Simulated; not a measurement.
**ClFGeH4OSi: a spread of methods and bases**

How do the results and run time of ClFGeH4OSi respond when the settings are drawn wide?

Program: an electronic-structure code, Gaussian basis. Level of theory: the settings change from run to run. These are calculated values, not measurements.

## Step 1: The relaxed structure

An earlier PBE0-D4 in a triple-zeta def2 set relaxation fixed the geometry.

SMILES `F[SiH](Cl)[O][GeH3]`, 9 atoms, charge 0, spin multiplicity 1.

Atoms are counted from 1 here; the program's logs count them from 0.

Bond lengths: F1–Si2 1.587 Å, Si2–Cl3 2.045 Å, Si2–O4 1.600 Å, Si2–H6 1.468 Å, O4–Ge5 1.791 Å, Ge5–H7 1.531 Å, Ge5–H8 1.534 Å, Ge5–H9 1.533 Å. Angles: F1–Si2–Cl3 106.3°, F1–Si2–O4 110.7°, F1–Si2–H6 108.3°, Cl3–Si2–O4 110.7°, Cl3–Si2–H6 109.9°, O4–Si2–H6 110.8°, Si2–O4–Ge5 136.9°, O4–Ge5–H7 104.6°, O4–Ge5–H8 108.2°, O4–Ge5–H9 107.1°, H7–Ge5–H8 112.3°, H7–Ge5–H9 112.3°, H8–Ge5–H9 112.0°.

## Step 2: B2PLYP/cc-pVTZ-DK

This run has multiplicity 3, the search for lower states set to off.

Contents of in.yaml:

```yaml
crystal:
  periodic: [false, false, false]
  atoms:
    - {symbol: F, position_ang: [-0.256834, 1.652168, 1.843735]}
    - {symbol: Si, position_ang: [0.490588, 1.385061, 0.469036]}
    - {symbol: Cl, position_ang: [-0.680304, 2.208219, -0.992186]}
    - {symbol: O, position_ang: [0.679727, -0.184966, 0.224245]}
    - {symbol: Ge, position_ang: [-0.309987, -1.538762, -0.404731]}
    - {symbol: H, position_ang: [1.789539, 2.066874, 0.510223]}
    - {symbol: H, position_ang: [0.342125, -2.795282, 0.177591]}
    - {symbol: H, position_ang: [-1.749589, -1.348280, 0.088922]}
    - {symbol: H, position_ang: [-0.216766, -1.491431, -1.933935]}
basis:
  gaussian: {orbitals: cc-pVTZ-DK}
magnetization: {spin_polarized: true, initial_magnetization: 2}
hamiltonian: {xc: {name: B2PLYP}}
scf: {lower_state_search: off}
output: {forces: true}
```

The run is started by

```
dft run in.yaml --threads 4 --pin off --events-out ev --progress --plain --max-ram 10444MiB
```

The program printed, shortened:

```text
Functional definition: B2PLYP
  name "B2PLYP"
  cite "Grimme, J. Chem. Phys. 124, 034108 (2006) doi:10.1063/1.2148954"
  cite "Becke, Phys. Rev. A 38, 3098 (1988) doi:10.1103/PhysRevA.38.3098"
  cite "Lee, Yang & Parr, Phys. Rev. B 37, 785 (1988) doi:10.1103/PhysRevB.37.785"
[...]
1358 factors; integrals over basis functions are off by at most 1.4e-3 eV
[...]
mean field -82370.93900700 eV, -3027.0761754796 hartree, gradient 3.0e-6 eV, S^2 2.015093; 0 other end points of the search recorded, 0 dependent functions left out
21 core orbitals not correlated: weight in the atoms' cores, before any rotation towards them, 1.000 or more for the frozen orbitals, at most 0.000 for the correlated occupied ones
reference -82370.93919932 eV, -3027.0761825470 hartree; 22, 20 occupied and 184, 186 virtual orbitals, 1358 factors
second order -33.10320207 eV of doubles, -0.00000000 eV of singles
[...]
Total energy: -82379.87706388 eV, -3027.4046430113 hartree
Relativity: scalar
Atom 0 at    -0.256834     1.652168     1.843735 Å, force    -0.174500    -0.026378     0.350735 eV/Å
Atom 1 at     0.490588     1.385061     0.469036 Å, force     0.359683     2.043487     0.277238 eV/Å
Atom 2 at    -0.680304     2.208219    -0.992186 Å, force    -0.091345     0.161882    -0.213137 eV/Å
Atom 3 at     0.679727    -0.184966     0.224245 Å, force     1.657982     0.095562     0.516837 eV/Å
Atom 4 at    -0.309987    -1.538762    -0.404731 Å, force    -1.583638    -2.599097     1.300829 eV/Å
Atom 5 at     1.789539     2.066874     0.510223 Å, force    -0.120015     0.117983    -0.053043 eV/Å
Atom 6 at     0.342125    -2.795282     0.177591 Å, force     0.166586     0.152747    -0.567880 eV/Å
Atom 7 at    -1.749589    -1.348280     0.088922 Å, force    -0.075338     0.187491    -0.640972 eV/Å
Atom 8 at    -0.216766    -1.491431    -1.933935 Å, force    -0.139416    -0.133678    -0.970607 eV/Å
Dipole moment:     0.187641     0.010486    -0.193564 e Å
Checks for a lower state left out: starts, cluster_reference, orbital_swaps, neighbouring_geometries, increment
```

Wall time 41 s (4 threads of Arm Neoverse V2, shared host); peak memory 1.2 GiB.

Largest force 3.310 eV/Å, dipole 1.30 D, ⟨S²⟩ 2.015.

## Step 3: wB97X/aug-cc-pVDZ

Set apart from the defaults: high accuracy.

in.yaml, as its differences from that of step 2:

```diff
@@ -13,6 +13,5 @@
 basis:
-  gaussian: {orbitals: cc-pVTZ-DK}
-magnetization: {spin_polarized: true, initial_magnetization: 2}
-hamiltonian: {xc: {name: B2PLYP}}
-scf: {lower_state_search: off}
+  gaussian: {orbitals: aug-cc-pVDZ}
+hamiltonian: {xc: {name: wB97X}}
+accuracy: high
 output: {forces: true}
```

The command is unchanged.

The program printed, shortened:

```text
Functional definition: wB97X
  name "wB97X"
  cite "Chai & Head-Gordon, J. Chem. Phys. 128, 084106 (2008) doi:10.1063/1.2834918"
  cite "Becke, J. Chem. Phys. 107, 8554 (1997) doi:10.1063/1.475007"
[...]
  # The coefficients of nought are those of the uniform gas.
[...]
      + exact_x_lr(omega)
[...]
      + integral(e_c_pw_opposite_spin*poly(b97_u_opposite, 1, cos1, cos2, cos3, cos4))
3513 factors; integrals over basis functions are off by at most 4.6e-9 eV
688 factors; integrals over basis functions are off by at most 2.4e-9 eV
[...]
mean field -81751.84621420 eV, -3004.3249349801 hartree, gradient 1.5e-8 eV, S^2 0.000000; 0 other end points of the search recorded, 0 dependent functions left out
[...]
reference -81751.84620408 eV, -3004.3249346084 hartree; 42, 42 occupied and 130, 130 virtual orbitals, 3513 factors
Total energy: -81751.84620408 eV, -3004.3249346084 hartree
Atom 0 at    -0.256834     1.652168     1.843735 Å, force    -0.821828     0.283941     1.441531 eV/Å
Atom 1 at     0.490588     1.385061     0.469036 Å, force     0.868319     0.846922    -0.823276 eV/Å
Atom 2 at    -0.680304     2.208219    -0.992186 Å, force    -0.350099     0.227936    -0.404954 eV/Å
Atom 3 at     0.679727    -0.184966     0.224245 Å, force     0.524306    -1.039400     0.005097 eV/Å
Atom 4 at    -0.309987    -1.538762    -0.404731 Å, force    -0.345945    -0.441469    -0.222022 eV/Å
Atom 5 at     1.789539     2.066874     0.510223 Å, force     0.124285     0.089253    -0.004154 eV/Å
Atom 6 at     0.342125    -2.795282     0.177591 Å, force    -0.005678     0.018959    -0.006050 eV/Å
Atom 7 at    -1.749589    -1.348280     0.088922 Å, force     0.005315     0.006725     0.002513 eV/Å
Atom 8 at    -0.216766    -1.491431    -1.933935 Å, force     0.001325     0.007134     0.011315 eV/Å
Dipole moment:     0.061506    -0.421694    -0.172160 e Å
```

Run time: 31 s. Hardware: 4 threads of Arm Neoverse V2, shared host; peak memory 1.6 GiB.

Largest force 1.683 eV/Å, dipole 2.21 D.

## Step 4: PBEsol/def2-TZVPD

This run has unrestricted orbitals, atoms shaken by 0.15 Å, density fitting with cc-pVTZ-jkfit, a grid of angular degree 47, D3(BJ) with three-body dispersion.

Contents of in.yaml:

```yaml
crystal:
  periodic: [false, false, false]
  atoms:
    - {symbol: F, position_ang: [-0.156037, 1.536446, 2.217018]}
    - {symbol: Si, position_ang: [0.616412, 1.226202, 0.527355]}
    - {symbol: Cl, position_ang: [-0.551658, 1.889380, -0.849639]}
    - {symbol: O, position_ang: [0.928452, 0.018070, 0.298830]}
    - {symbol: Ge, position_ang: [0.052902, -1.640404, -0.613336]}
    - {symbol: H, position_ang: [1.540928, 1.983453, 0.669747]}
    - {symbol: H, position_ang: [0.627299, -3.013692, 0.173565]}
    - {symbol: H, position_ang: [-1.698191, -1.294598, 0.148914]}
    - {symbol: H, position_ang: [-0.289269, -1.164373, -1.964125]}
basis:
  gaussian: {orbitals: def2-TZVPD, fitting: {mean_field: cc-pVTZ-jkfit}, final_grid: {core_spheres: 20, valence_spheres: 16, degree: 47}}
magnetization: {spin_polarized: true, initial_magnetization: 0}
hamiltonian: {xc: {name: PBEsol}, dispersion: d3bjatm}
output: {forces: true}
```

Same command.

The program printed, shortened:

```text
Functional definition: PBEsol
  name "PBEsol"
  cite "Perdew et al., Phys. Rev. Lett. 100, 136406 (2008) doi:10.1103/PhysRevLett.100.136406"
  cite "Perdew, Burke & Ernzerhof, Phys. Rev. Lett. 77, 3865 (1996) doi:10.1103/PhysRevLett.77.3865"
  parent pbesol
[...]
727 factors; integrals over basis functions are off by at most 8.4e-1 eV
[...]
mean field -81635.89847922 eV, -3000.0639343118 hartree, gradient 2.7e-5 eV, S^2 0.000000; 0 other end points of the search recorded, 0 dependent functions left out
[...]
reference -81635.89854430 eV, -3000.0639367036 hartree; 42, 42 occupied and 217, 217 virtual orbitals, 727 factors
Total energy: -81636.00581442 eV, -3000.0678788078 hartree
Atom 0 at    -0.156037     1.536446     2.217018 Å, force     1.115910    -0.746717    -3.301777 eV/Å
Atom 1 at     0.616412     1.226202     0.527355 Å, force   -14.123392    25.196429    10.154016 eV/Å
Atom 2 at    -0.551658     1.889380    -0.849639 Å, force    -2.453416     1.528314    -2.313123 eV/Å
Atom 3 at     0.928452     0.018070     0.298830 Å, force     7.129446   -34.436639    -7.003429 eV/Å
Atom 4 at     0.052902    -1.640404    -0.613336 Å, force    -1.903061     1.263737     4.939893 eV/Å
Atom 5 at     1.540928     1.983453     0.669747 Å, force     7.437803     6.218623     1.069894 eV/Å
Atom 6 at     0.627299    -3.013692     0.173565 Å, force    -0.249588     1.585711    -1.228095 eV/Å
Atom 7 at    -1.698191    -1.294598     0.148914 Å, force     2.529464    -0.700915    -0.958156 eV/Å
Atom 8 at    -0.289269    -1.164373    -1.964125 Å, force     0.516833     0.091457    -1.359222 eV/Å
Dipole moment:     0.236285    -1.156835    -0.910050 e Å
```

It took 8 s on 4 threads of Arm Neoverse V2, shared host; peak memory 0.53 GiB.

Largest force 35.857 eV/Å, dipole 7.16 D, ⟨S²⟩ 0.000.

## Step 5: wPBEh/x2c-TZVPPall

Set apart from the defaults: a grid of angular degree 47.

Contents of in.yaml:

```yaml
crystal:
  periodic: [false, false, false]
  atoms:
    - {symbol: F, position_ang: [-0.256834, 1.652168, 1.843735]}
    - {symbol: Si, position_ang: [0.490588, 1.385061, 0.469036]}
    - {symbol: Cl, position_ang: [-0.680304, 2.208219, -0.992186]}
    - {symbol: O, position_ang: [0.679727, -0.184966, 0.224245]}
    - {symbol: Ge, position_ang: [-0.309987, -1.538762, -0.404731]}
    - {symbol: H, position_ang: [1.789539, 2.066874, 0.510223]}
    - {symbol: H, position_ang: [0.342125, -2.795282, 0.177591]}
    - {symbol: H, position_ang: [-1.749589, -1.348280, 0.088922]}
    - {symbol: H, position_ang: [-0.216766, -1.491431, -1.933935]}
basis:
  gaussian: {orbitals: x2c-TZVPPall, final_grid: {core_spheres: 20, valence_spheres: 16, degree: 47}}
hamiltonian: {xc: {name: wPBEh}}
```

Launched as before.

The program printed, shortened:

```text
Functional definition: wPBEh
  name "wPBEh"
  cite "Heyd, Scuseria & Ernzerhof, J. Chem. Phys. 118, 8207 (2003) doi:10.1063/1.1564060"
  cite "Krukau, Vydrov, Izmaylov & Scuseria, J. Chem. Phys. 125, 224106 (2006) doi:10.1063/1.2404663"
  cite "Heyd & Scuseria, J. Chem. Phys. 120, 7274 (2004) doi:10.1063/1.1668634"
  cite "Ernzerhof & Perdew, J. Chem. Phys. 109, 3313 (1998) doi:10.1063/1.476928"
  cite "Perdew, Burke & Ernzerhof, Phys. Rev. Lett. 77, 3865 (1996) doi:10.1103/PhysRevLett.77.3865"
  parent pbe
[...]
1571 factors; their error is unknown
109 factors; integrals over basis functions are off by at most 6.2e-7 eV
[...]
mean field -82389.82675548 eV, -3027.7702874335 hartree, gradient 3.8e-5 eV, S^2 0.000000; 0 other end points of the search recorded, 0 dependent functions left out
reference -82389.82679800 eV, -3027.7702889960 hartree; 42, 42 occupied and 208, 208 virtual orbitals, 1571 factors
Total energy: -82389.82679800 eV, -3027.7702889960 hartree
Relativity: scalar
```

Wall time 4.9 s (4 threads of Arm Neoverse V2, shared host); peak memory 0.78 GiB.

## Step 6: wB97X-V/6-31G*

in.yaml, as its differences from that of step 5:

```diff
@@ -13,3 +13,4 @@
 basis:
-  gaussian: {orbitals: x2c-TZVPPall, final_grid: {core_spheres: 20, valence_spheres: 16, degree: 47}}
-hamiltonian: {xc: {name: wPBEh}}
+  gaussian: {orbitals: "6-31G*"}
+hamiltonian: {xc: {name: wB97X-V}}
+output: {forces: true}
```

The command is unchanged.

The program printed, shortened:

```text
Functional definition: wB97X-V
  name "wB97X-V"
  cite "Mardirossian & Head-Gordon, Phys. Chem. Chem. Phys. 16, 9904 (2014) doi:10.1039/C3CP54374A"
  cite "Becke, J. Chem. Phys. 107, 8554 (1997) doi:10.1063/1.475007"
  cite "Vydrov & Van Voorhis, J. Chem. Phys. 133, 244103 (2010) doi:10.1063/1.3521275"
[...]
      + integral(e_c_pw_opposite_spin*poly(b97_u_opposite, cos0, cos1)) + vv10(b, c)
1018 factors; integrals over basis functions are off by at most 8.7e-4 eV
271 factors; integrals over basis functions are off by at most 2.8e-6 eV
[...]
mean field -81733.70207189 eV, -3003.6581500487 hartree, gradient 2.9e-5 eV, S^2 0.000000; 0 other end points of the search recorded, 0 dependent functions left out
[...]
reference -81733.70206973 eV, -3003.6581499696 hartree; 42, 42 occupied and 69, 69 virtual orbitals, 1018 factors
Total energy: -81733.70206973 eV, -3003.6581499696 hartree
Atom 0 at    -0.256834     1.652168     1.843735 Å, force    -0.289194     0.122990     0.469742 eV/Å
Atom 1 at     0.490588     1.385061     0.469036 Å, force     0.267921     0.312123    -0.114674 eV/Å
Atom 2 at    -0.680304     2.208219    -0.992186 Å, force    -0.104568     0.069332    -0.162518 eV/Å
Atom 3 at     0.679727    -0.184966     0.224245 Å, force     0.245911    -0.372868    -0.044229 eV/Å
Atom 4 at    -0.309987    -1.538762    -0.404731 Å, force    -0.097986    -0.128371    -0.073667 eV/Å
Atom 5 at     1.789539     2.066874     0.510223 Å, force     0.040071     0.048698    -0.049884 eV/Å
Atom 6 at     0.342125    -2.795282     0.177591 Å, force    -0.003857    -0.039073     0.004159 eV/Å
Atom 7 at    -1.749589    -1.348280     0.088922 Å, force    -0.044338    -0.002998     0.007190 eV/Å
Atom 8 at    -0.216766    -1.491431    -1.933935 Å, force    -0.013959    -0.009834    -0.036119 eV/Å
Dipole moment:     0.055293    -0.471153    -0.115317 e Å
```

It took 5.5 s on 4 threads of Arm Neoverse V2, shared host; peak memory 0.36 GiB.

Largest force 0.565 eV/Å, dipole 2.34 D.

(Part 1 of 2 ends here.)
